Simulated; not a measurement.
# C7H13ClO2: one molecule under many settings

Aim: run C7H13ClO2 under a spread of inputs, and see what each costs and gives.

Method: the settings change from run to run; program: unnamed code, Gaussian basis.

### Step 1. The geometry

The structure was relaxed beforehand with PBE0-D4 in a triple-zeta def2 set.

SMILES `CCCCOC(=O)CCCl`, 23 atoms, charge 0, spin multiplicity 1.

Atoms are counted from 1 here; the program's logs count them from 0.

Bond lengths: C1–C2 1.520 Å, C1–H11 1.092 Å, C1–H12 1.094 Å, C1–H13 1.092 Å, C2–C3 1.523 Å, C2–H14 1.096 Å, C2–H15 1.094 Å, C3–C4 1.513 Å, C3–H16 1.095 Å, C3–H17 1.097 Å, C4–O5 1.436 Å, C4–H18 1.090 Å, C4–H19 1.091 Å, O5–C6 1.334 Å, C6–O7 1.203 Å, C6–C8 1.505 Å, C8–C9 1.509 Å, C8–H20 1.093 Å and more. Angles: C2–C1–H11 111.6°, C2–C1–H12 111.0°, C2–C1–H13 110.9°, H11–C1–H12 108.2°, H11–C1–H13 107.3°, H12–C1–H13 107.6°, C1–C2–C3 114.1°, C1–C2–H14 109.8°, C1–C2–H15 109.5°, C3–C2–H14 109.4°, C3–C2–H15 108.1°, H14–C2–H15 105.7°, C2–C3–C4 114.9°, C2–C3–H16 109.9°, C2–C3–H17 109.5°, C4–C3–H16 108.4°, C4–C3–H17 107.2°, H16–C3–H17 106.5° and more.

As a file:

```xyz
23

C    -0.87737   -2.14545   -1.42350
C    -1.00206   -1.94221    0.07743
C    -2.04424   -0.90636    0.47925
C    -1.73231    0.51043    0.05070
O    -0.57183    0.99591    0.74393
C     0.55418    1.15830    0.04711
O     0.67211    0.95051   -1.13206
C     1.66430    1.64237    0.94050
C     2.94745    1.83461    0.16938
Cl    4.24363    2.40394    1.25167
H    -0.52620   -1.24124   -1.92438
H    -1.83916   -2.42800   -1.86200
H    -0.16477   -2.94118   -1.65124
H    -0.02930   -1.66048    0.49541
H    -1.26468   -2.89167    0.55431
H    -2.18000   -0.91716    1.56536
H    -3.01359   -1.17218    0.04100
H    -1.56028    0.58881   -1.02277
H    -2.54307    1.18458    0.33214
H     1.79881    0.92113    1.75098
H     1.34855    2.57482    1.41568
H     3.28644    0.90405   -0.28081
H     2.83341    2.57646   -0.61810
```

### Step 2. RPBE/6-31G*

This run has charge -1, multiplicity 2, restricted open-shell orbitals, high accuracy.

File in.yaml:

```yaml
crystal:
  periodic: [false, false, false]
  atoms:
    - {symbol: C, position_ang: [-0.877369, -2.145453, -1.423498]}
    - {symbol: C, position_ang: [-1.002065, -1.942209, 0.077430]}
    - {symbol: C, position_ang: [-2.044242, -0.906361, 0.479247]}
    - {symbol: C, position_ang: [-1.732313, 0.510425, 0.050697]}
    - {symbol: O, position_ang: [-0.571825, 0.995907, 0.743932]}
    - {symbol: C, position_ang: [0.554181, 1.158304, 0.047113]}
    - {symbol: O, position_ang: [0.672106, 0.950507, -1.132060]}
    - {symbol: C, position_ang: [1.664297, 1.642371, 0.940501]}
    - {symbol: C, position_ang: [2.947450, 1.834614, 0.169384]}
    - {symbol: Cl, position_ang: [4.243633, 2.403940, 1.251666]}
    - {symbol: H, position_ang: [-0.526200, -1.241238, -1.924381]}
    - {symbol: H, position_ang: [-1.839165, -2.427997, -1.861996]}
    - {symbol: H, position_ang: [-0.164770, -2.941178, -1.651244]}
    - {symbol: H, position_ang: [-0.029300, -1.660479, 0.495406]}
    - {symbol: H, position_ang: [-1.264683, -2.891674, 0.554314]}
    - {symbol: H, position_ang: [-2.180002, -0.917160, 1.565356]}
    - {symbol: H, position_ang: [-3.013593, -1.172182, 0.040999]}
    - {symbol: H, position_ang: [-1.560283, 0.588809, -1.022767]}
    - {symbol: H, position_ang: [-2.543075, 1.184579, 0.332141]}
    - {symbol: H, position_ang: [1.798810, 0.921126, 1.750984]}
    - {symbol: H, position_ang: [1.348550, 2.574820, 1.415678]}
    - {symbol: H, position_ang: [3.286442, 0.904052, -0.280808]}
    - {symbol: H, position_ang: [2.833407, 2.576456, -0.618098]}
basis:
  gaussian: {orbitals: "6-31G*"}
total_charge: -1
magnetization: {spin_polarized: false, initial_magnetization: 1}
hamiltonian: {xc: {name: RPBE}}
accuracy: high
output: {forces: true}
```

On the command line:

```bash
dft run in.yaml --threads 4 --pin off --events-out ev --progress --plain --max-ram 41984MiB --backend cpu
```

The program printed, cut to the lines that bear on the results:

```text
Functional definition: RPBE
  name "RPBE"
  cite "Hammer, Hansen & Nørskov, Phys. Rev. B 59, 7413 (1999) doi:10.1103/PhysRevB.59.7413"
  cite "Perdew, Burke & Ernzerhof, Phys. Rev. Lett. 77, 3865 (1996) doi:10.1103/PhysRevLett.77.3865"
[...]
4403 factors; integrals over basis functions are off by at most 5.4e-8 eV
[...]
mean field -24084.58424000 eV, -885.0921457026 hartree, gradient 1.6e-8 eV, S^2 0.750000; 8 other end points of the search recorded, 0 dependent functions left out
[...]
reference -24084.58424415 eV, -885.0921458550 hartree; 45, 44 occupied and 135, 136 virtual orbitals, 4403 factors
Total energy: -24084.58424415 eV, -885.0921458550 hartree
Atom 0 at    -0.877369    -2.145453    -1.423498 Å, force     0.056521    -0.024446    -0.244356 eV/Å
Atom 1 at    -1.002065    -1.942209     0.077430 Å, force     0.158714    -0.026614     0.137058 eV/Å
Atom 2 at    -2.044242    -0.906361     0.479247 Å, force    -0.030476     0.061797     0.024565 eV/Å
Atom 3 at    -1.732313     0.510425     0.050697 Å, force     0.749852     0.440814     0.269319 eV/Å
Atom 4 at    -0.571825     0.995907     0.743932 Å, force    -2.998519    -0.460801     2.030575 eV/Å
Atom 5 at     0.554181     1.158304     0.047113 Å, force     2.414009     1.794750     3.030382 eV/Å
Atom 6 at     0.672106     0.950507    -1.132060 Å, force     0.322320    -1.517891    -5.941449 eV/Å
Atom 7 at     1.664297     1.642371     0.940501 Å, force    -0.834147    -0.073741    -0.769104 eV/Å
Atom 8 at     2.947450     1.834614     0.169384 Å, force    -2.021650    -0.444873    -1.431071 eV/Å
Atom 9 at     4.243633     2.403940     1.251666 Å, force     2.879902     1.089216     2.209004 eV/Å
Atom 10 at    -0.526200    -1.241238    -1.924381 Å, force     0.214291     0.378880    -0.080376 eV/Å
Atom 11 at    -1.839165    -2.427997    -1.861996 Å, force    -0.491319    -0.165689    -0.199301 eV/Å
Atom 12 at    -0.164770    -2.941178    -1.651244 Å, force     0.350929    -0.426684    -0.113903 eV/Å
Atom 13 at    -0.029300    -1.660479     0.495406 Å, force     0.281785     0.141545     0.101686 eV/Å
Atom 14 at    -1.264683    -2.891674     0.554314 Å, force    -0.149419    -0.517216     0.198518 eV/Å
Atom 15 at    -2.180002    -0.917160     1.565356 Å, force    -0.034720    -0.008340     0.502209 eV/Å
Atom 16 at    -3.013593    -1.172182     0.040999 Å, force    -0.633216    -0.275068    -0.251005 eV/Å
Atom 17 at    -1.560283     0.588809    -1.022767 Å, force     0.056735     0.037377    -0.462631 eV/Å
Atom 18 at    -2.543075     1.184579     0.332141 Å, force    -0.824250     0.371315     0.130784 eV/Å
Atom 19 at     1.798810     0.921126     1.750984 Å, force     0.570293    -0.632166     1.159570 eV/Å
Atom 20 at     1.348550     2.574820     1.415678 Å, force     0.057360     0.447879     0.408207 eV/Å
Atom 21 at     3.286442     0.904052    -0.280808 Å, force     0.050148    -0.457204    -0.309039 eV/Å
Atom 22 at     2.833407     2.576456    -0.618098 Å, force    -0.145147     0.267159    -0.399645 eV/Å
Dipole moment:    -0.850107    -0.551297    -0.031849 e Å
```

Run time: 32 s. Hardware: 4 threads of AMD EPYC 7R13, shared host.

Largest force 6.141 eV/Å.

### Step 3. B97M-V/x2c-TZVPPall

This run has finite nuclei.

Edit in.yaml of step 2 so:

```diff
@@ -27,7 +27,3 @@
 basis:
-  gaussian: {orbitals: "6-31G*"}
-total_charge: -1
-magnetization: {spin_polarized: false, initial_magnetization: 1}
-hamiltonian: {xc: {name: RPBE}}
-accuracy: high
-output: {forces: true}
+  gaussian: {orbitals: x2c-TZVPPall, nuclear_model: gaussian}
+hamiltonian: {xc: {name: B97M-V}}
```

On the command line:

```bash
dft run in.yaml --threads 4 --pin off --events-out ev --progress --plain --max-ram 41984MiB --backend cuda --devices 0, --max-vram 37GiB
```

The program printed, cut to the lines that bear on the results:

```text
Functional definition: B97M-V
  name "B97M-V"
  cite "Mardirossian & Head-Gordon, J. Chem. Phys. 142, 074111 (2015) doi:10.1063/1.4907719"
  cite "Becke, J. Chem. Phys. 107, 8554 (1997) doi:10.1063/1.475007"
  cite "Vydrov & Van Voorhis, J. Chem. Phys. 133, 244103 (2010) doi:10.1063/1.3521275"
  # Of w^i u^j: cxij and so on, Table III.
[...]
  gx(w, u) = cx00 + cx01*u + cx02*u^2 + (cx10 + cx11*u)*w
  gss(w, u) = css00 + css02*u^2 + css10*w + (css32*w^3 + css42*w^4)*u^2
  gos(w, u) = cos00 + cos01*u + cos03*u^3 + cos10*w + cos32*w^3*u^2
[...]
      + integral(e_c_pw_mod_opposite_spin*gos(b97_w_opposite, b97_u_opposite)) + vv10(b, c)
2626 factors; their error is unknown
[...]
mean field -24133.46248076 eV, -886.8883879195 hartree, gradient 7.4e-5 eV, S^2 0.000000; 0 other end points of the search recorded, 0 dependent functions left out
reference -24133.46256273 eV, -886.8883909319 hartree; 44, 44 occupied and 459, 459 virtual orbitals, 2626 factors
Total energy: -24133.46256273 eV, -886.8883909319 hartree
Relativity: scalar
```

It took 4.5 s on 1 × H100 (card shared with other runs) with 4 threads of AMD EPYC 7R13, shared host.

### Step 4. RPA/def2-TZVP

Options: density fitting with def2-universal-jkfit.

Edit in.yaml of step 3 so:

```diff
@@ -27,3 +27,4 @@
 basis:
-  gaussian: {orbitals: x2c-TZVPPall, nuclear_model: gaussian}
-hamiltonian: {xc: {name: B97M-V}}
+  gaussian: {orbitals: def2-TZVP, fitting: {mean_field: def2-universal-jkfit}}
+hamiltonian: {xc: {name: HF}}
+correlation: {method: rpa}
```

Launched as before.

The program printed:

```text
Functional definition: HF
  name "HF"
  cite "Fock, Z. Phys. 61, 126 (1930) doi:10.1007/BF01340294"
  parent pbe
  exchange = exact_x
  correlation = 0
1041 factors; integrals over basis functions are off by at most 8.7e-1 eV
mean field evaluation 1: about -23995.2164 eV, gradient 5.4e1 eV
mean field evaluation 2: about -24000.7466 eV, gradient 2.9e1 eV
mean field evaluation 4: about -24002.3070 eV, gradient 2.6e0 eV
mean field evaluation 8: about -24002.3251 eV, gradient 1.5e-6 eV
mean field -24002.32509069 eV, -882.0691777227 hartree, gradient 1.5e-6 eV, S^2 0.000000; 0 other end points of the search recorded, 0 dependent functions left out
14 core orbitals not correlated: weight in the atoms' cores, before any rotation towards them, 1.000 or more for the frozen orbitals, at most 0.000 for the correlated occupied ones
reference -24002.32509069 eV, -882.0691777227 hartree; 30, 30 occupied and 350, 350 virtual orbitals, 1041 factors
Total energy: -24060.02188252 eV, -884.1894957141 hartree
```

Wall time 2.3 s (1 × H100 (card shared with other runs) with 4 threads of AMD EPYC 7R13, shared host); peak host memory 1.4 GiB.

### Step 5. BHLYP/cc-pVDZ

Options: coordinates scaled by 1.25, density fitting with def2-universal-jkfit, a point charge of 2.00 e beside it, D3(BJ) with three-body dispersion.

File in.yaml:

```yaml
crystal:
  periodic: [false, false, false]
  atoms:
    - {symbol: C, position_ang: [-1.096711, -2.681816, -1.779372]}
    - {symbol: C, position_ang: [-1.252582, -2.427761, 0.096787]}
    - {symbol: C, position_ang: [-2.555303, -1.132952, 0.599059]}
    - {symbol: C, position_ang: [-2.165391, 0.638031, 0.063372]}
    - {symbol: O, position_ang: [-0.714781, 1.244884, 0.929915]}
    - {symbol: C, position_ang: [0.692726, 1.447880, 0.058892]}
    - {symbol: O, position_ang: [0.840133, 1.188134, -1.415075]}
    - {symbol: C, position_ang: [2.080371, 2.052963, 1.175626]}
    - {symbol: C, position_ang: [3.684312, 2.293268, 0.211730]}
    - {symbol: Cl, position_ang: [5.304541, 3.004925, 1.564583]}
    - {symbol: H, position_ang: [-0.657750, -1.551548, -2.405477]}
    - {symbol: H, position_ang: [-2.298956, -3.034996, -2.327495]}
    - {symbol: H, position_ang: [-0.205962, -3.676473, -2.064055]}
    - {symbol: H, position_ang: [-0.036625, -2.075598, 0.619258]}
    - {symbol: H, position_ang: [-1.580854, -3.614592, 0.692892]}
    - {symbol: H, position_ang: [-2.725002, -1.146450, 1.956695]}
    - {symbol: H, position_ang: [-3.766992, -1.465227, 0.051248]}
    - {symbol: H, position_ang: [-1.950354, 0.736011, -1.278458]}
    - {symbol: H, position_ang: [-3.178844, 1.480724, 0.415176]}
    - {symbol: H, position_ang: [2.248513, 1.151408, 2.188731]}
    - {symbol: H, position_ang: [1.685687, 3.218525, 1.769598]}
    - {symbol: H, position_ang: [4.108052, 1.130065, -0.351010]}
    - {symbol: H, position_ang: [3.541759, 3.220570, -0.772622]}
basis:
  gaussian: {orbitals: cc-pVDZ, fitting: {mean_field: def2-universal-jkfit}, point_charges: [{charge: 2.00, position_ang: [8.610, -0.451, 0.325]}]}
hamiltonian: {xc: {name: BHLYP}, dispersion: d3bjatm}
```

On the command line:

```bash
dft run in.yaml --threads 4 --pin off --events-out ev --progress --plain --max-ram 41984MiB --backend cpu
```

The program printed:

```text
Functional definition: BHLYP
  name "BHLYP"
  cite "Becke, J. Chem. Phys. 98, 1372 (1993) doi:10.1063/1.464304"
  cite "Becke, Phys. Rev. A 38, 3098 (1988) doi:10.1103/PhysRevA.38.3098"
  cite "Lee, Yang & Parr, Phys. Rev. B 37, 785 (1988) doi:10.1103/PhysRevB.37.785"
  parameter a = 0.5
  exchange = (1 - a)*b88_x + a*exact_x
  correlation = lyp_c
1041 factors; integrals over basis functions are off by at most 3.8e-1 eV
mean field evaluation 1: about -24050.8333 eV, gradient 5.9e1 eV
mean field evaluation 2: about -24022.6632 eV, gradient 1.3e2 eV
mean field evaluation 4: about -24058.5529 eV, gradient 1.2e1 eV
mean field evaluation 8: about -24058.8650 eV, gradient 3.0e-1 eV
mean field evaluation 16: about -24058.8654 eV, gradient 8.4e-4 eV
mean field -24058.86541474 eV, -884.1469963071 hartree, gradient 5.8e-5 eV, S^2 0.000000; 0 other end points of the search recorded, 0 dependent functions left out
reference -24058.86568694 eV, -884.1470063102 hartree; 44, 44 occupied and 165, 165 virtual orbitals, 1041 factors
Total energy: -24059.50742441 eV, -884.1705897271 hartree
```

Run time: 2.8 s. Hardware: 4 threads of AMD EPYC 7R13, shared host.

### Step 6. PBE/def2-SVPD

Set apart from the defaults: atoms shaken by 0.15 Å.

File in.yaml:

```yaml
crystal:
  periodic: [false, false, false]
  atoms:
    - {symbol: C, position_ang: [-0.852557, -2.240982, -1.413704]}
    - {symbol: C, position_ang: [-1.226743, -1.759678, 0.220800]}
    - {symbol: C, position_ang: [-2.095166, -0.936886, 0.523457]}
    - {symbol: C, position_ang: [-1.624588, 0.412720, -0.196510]}
    - {symbol: O, position_ang: [-0.383089, 0.982040, 0.695792]}
    - {symbol: C, position_ang: [0.606657, 0.872228, -0.100262]}
    - {symbol: O, position_ang: [0.755827, 1.053404, -1.468096]}
    - {symbol: C, position_ang: [1.462543, 1.416325, 0.638297]}
    - {symbol: C, position_ang: [2.908607, 1.650662, 0.287702]}
    - {symbol: Cl, position_ang: [4.321905, 2.176928, 1.353169]}
    - {symbol: H, position_ang: [-0.572770, -1.256439, -1.961216]}
    - {symbol: H, position_ang: [-1.846405, -2.746149, -1.929945]}
    - {symbol: H, position_ang: [-0.163695, -2.867865, -1.586092]}
    - {symbol: H, position_ang: [-0.208216, -1.719216, 0.329521]}
    - {symbol: H, position_ang: [-1.036263, -2.828256, 0.747287]}
    - {symbol: H, position_ang: [-2.156814, -0.853432, 1.509570]}
    - {symbol: H, position_ang: [-3.083334, -1.245628, 0.141457]}
    - {symbol: H, position_ang: [-1.651547, 0.651361, -1.184300]}
    - {symbol: H, position_ang: [-2.461968, 1.268060, 0.472573]}
    - {symbol: H, position_ang: [1.960668, 1.022771, 1.713234]}
    - {symbol: H, position_ang: [1.065547, 2.486921, 1.455814]}
    - {symbol: H, position_ang: [3.351602, 0.919842, -0.394823]}
    - {symbol: H, position_ang: [2.770705, 2.711445, -0.696094]}
basis:
  gaussian: {orbitals: def2-SVPD}
hamiltonian: {xc: {name: PBE}}
output: {forces: true}
```

On the command line:

```bash
dft run in.yaml --threads 4 --pin off --events-out ev --progress --plain --max-ram 41984MiB --backend cuda --devices 0, --max-vram 37GiB
```

The program printed, cut to the lines that bear on the results:

```text
Functional definition: PBE
  name "PBE"
  cite "Perdew, Burke & Ernzerhof, Phys. Rev. Lett. 77, 3865 (1996) doi:10.1103/PhysRevLett.77.3865"
  parent pbe
[...]
2661 factors; their error is unknown
[...]
mean field -24044.17896477 eV, -883.6072792256 hartree, gradient 2.0e-5 eV, S^2 0.000000; 0 other end points of the search recorded, 0 dependent functions left out
[...]
reference -24044.17903491 eV, -883.6072818030 hartree; 44, 44 occupied and 273, 273 virtual orbitals, 2661 factors
Total energy: -24044.17903491 eV, -883.6072818030 hartree
Atom 0 at    -0.852557    -2.240982    -1.413704 Å, force    -9.549147     6.503625     0.727601 eV/Å
Atom 1 at    -1.226743    -1.759678     0.220800 Å, force    11.980872   -16.892265    -6.374538 eV/Å
Atom 2 at    -2.095166    -0.936886     0.523457 Å, force    -8.397271     9.968712    -2.930521 eV/Å
[...]
Atom 13 at    -0.208216    -1.719216     0.329521 Å, force     3.434628     2.391476     1.335339 eV/Å
Atom 14 at    -1.036263    -2.828256     0.747287 Å, force    -1.942702     1.246250    -0.398019 eV/Å
Atom 15 at    -2.156814    -0.853432     1.509570 Å, force    -0.657452     1.268416     5.048316 eV/Å
Atom 16 at    -3.083334    -1.245628     0.141457 Å, force    -0.545282     0.439709    -0.115302 eV/Å
Atom 17 at    -1.651547     0.651361    -1.184300 Å, force     0.628948     0.444989    -3.386985 eV/Å
Atom 18 at    -2.461968     1.268060     0.472573 Å, force     1.900175    -2.057024    -2.585906 eV/Å
Atom 19 at     1.960668     1.022771     1.713234 Å, force    -2.360954    -0.759411    -1.414174 eV/Å
Atom 20 at     1.065547     2.486921     1.455814 Å, force     0.902420    -2.597342    -2.765415 eV/Å
Atom 21 at     3.351602     0.919842    -0.394823 Å, force    -0.102023    -0.604634     0.120408 eV/Å
Atom 22 at     2.770705     2.711445    -0.696094 Å, force     0.835710    -2.638092     2.578486 eV/Å
Dipole moment:    -0.628739    -0.354207     0.380481 e Å
```

It took 2.4 s on 1 × H100 (card shared with other runs) with 4 threads of AMD EPYC 7R13, shared host.

Largest force 21.813 eV/Å, dipole 3.92 D.

### Step 7. wB97X/6-31++G**

Set apart from the defaults: charge +1, multiplicity 2, a grid of angular degree 47, finite nuclei.

File in.yaml:

```yaml
crystal:
  periodic: [false, false, false]
  atoms:
    - {symbol: C, position_ang: [-0.877369, -2.145453, -1.423498]}
    - {symbol: C, position_ang: [-1.002065, -1.942209, 0.077430]}
    - {symbol: C, position_ang: [-2.044242, -0.906361, 0.479247]}
    - {symbol: C, position_ang: [-1.732313, 0.510425, 0.050697]}
    - {symbol: O, position_ang: [-0.571825, 0.995907, 0.743932]}
    - {symbol: C, position_ang: [0.554181, 1.158304, 0.047113]}
    - {symbol: O, position_ang: [0.672106, 0.950507, -1.132060]}
    - {symbol: C, position_ang: [1.664297, 1.642371, 0.940501]}
    - {symbol: C, position_ang: [2.947450, 1.834614, 0.169384]}
    - {symbol: Cl, position_ang: [4.243633, 2.403940, 1.251666]}
    - {symbol: H, position_ang: [-0.526200, -1.241238, -1.924381]}
    - {symbol: H, position_ang: [-1.839165, -2.427997, -1.861996]}
    - {symbol: H, position_ang: [-0.164770, -2.941178, -1.651244]}
    - {symbol: H, position_ang: [-0.029300, -1.660479, 0.495406]}
    - {symbol: H, position_ang: [-1.264683, -2.891674, 0.554314]}
    - {symbol: H, position_ang: [-2.180002, -0.917160, 1.565356]}
    - {symbol: H, position_ang: [-3.013593, -1.172182, 0.040999]}
    - {symbol: H, position_ang: [-1.560283, 0.588809, -1.022767]}
    - {symbol: H, position_ang: [-2.543075, 1.184579, 0.332141]}
    - {symbol: H, position_ang: [1.798810, 0.921126, 1.750984]}
    - {symbol: H, position_ang: [1.348550, 2.574820, 1.415678]}
    - {symbol: H, position_ang: [3.286442, 0.904052, -0.280808]}
    - {symbol: H, position_ang: [2.833407, 2.576456, -0.618098]}
basis:
  gaussian: {orbitals: "6-31++G**", final_grid: {core_spheres: 20, valence_spheres: 16, degree: 47}, nuclear_model: gaussian}
total_charge: 1
magnetization: {spin_polarized: true, initial_magnetization: 1}
hamiltonian: {xc: {name: wB97X}}
```

On the command line:

```bash
dft run in.yaml --threads 4 --pin off --events-out ev --progress --plain --max-ram 41984MiB --backend cpu
```

The program printed, cut to the lines that bear on the results:

```text
Functional definition: wB97X
  name "wB97X"
  cite "Chai & Head-Gordon, J. Chem. Phys. 128, 084106 (2008) doi:10.1063/1.2834918"
  cite "Becke, J. Chem. Phys. 107, 8554 (1997) doi:10.1063/1.475007"
[...]
  # The coefficients of nought are those of the uniform gas.
[...]
      + exact_x_lr(omega)
[...]
      + integral(e_c_pw_opposite_spin*poly(b97_u_opposite, 1, cos1, cos2, cos3, cos4))
2727 factors; their error is unknown
666 factors; integrals over basis functions are off by at most 1.7e-5 eV
[...]
mean field -24075.68211445 eV, -884.7649986224 hartree, gradient 2.3e-5 eV, S^2 0.756749; 6 other end points of the search recorded, 0 dependent functions left out
reference -24075.68201664 eV, -884.7649950281 hartree; 44, 43 occupied and 228, 229 virtual orbitals, 2727 factors
Total energy: -24075.68201664 eV, -884.7649950281 hartree
```

It took 78 s on 4 threads of AMD EPYC 7R13, shared host; peak memory 3.1 GiB.

⟨S²⟩ 0.757.

(Continued in part 2 of 2.)
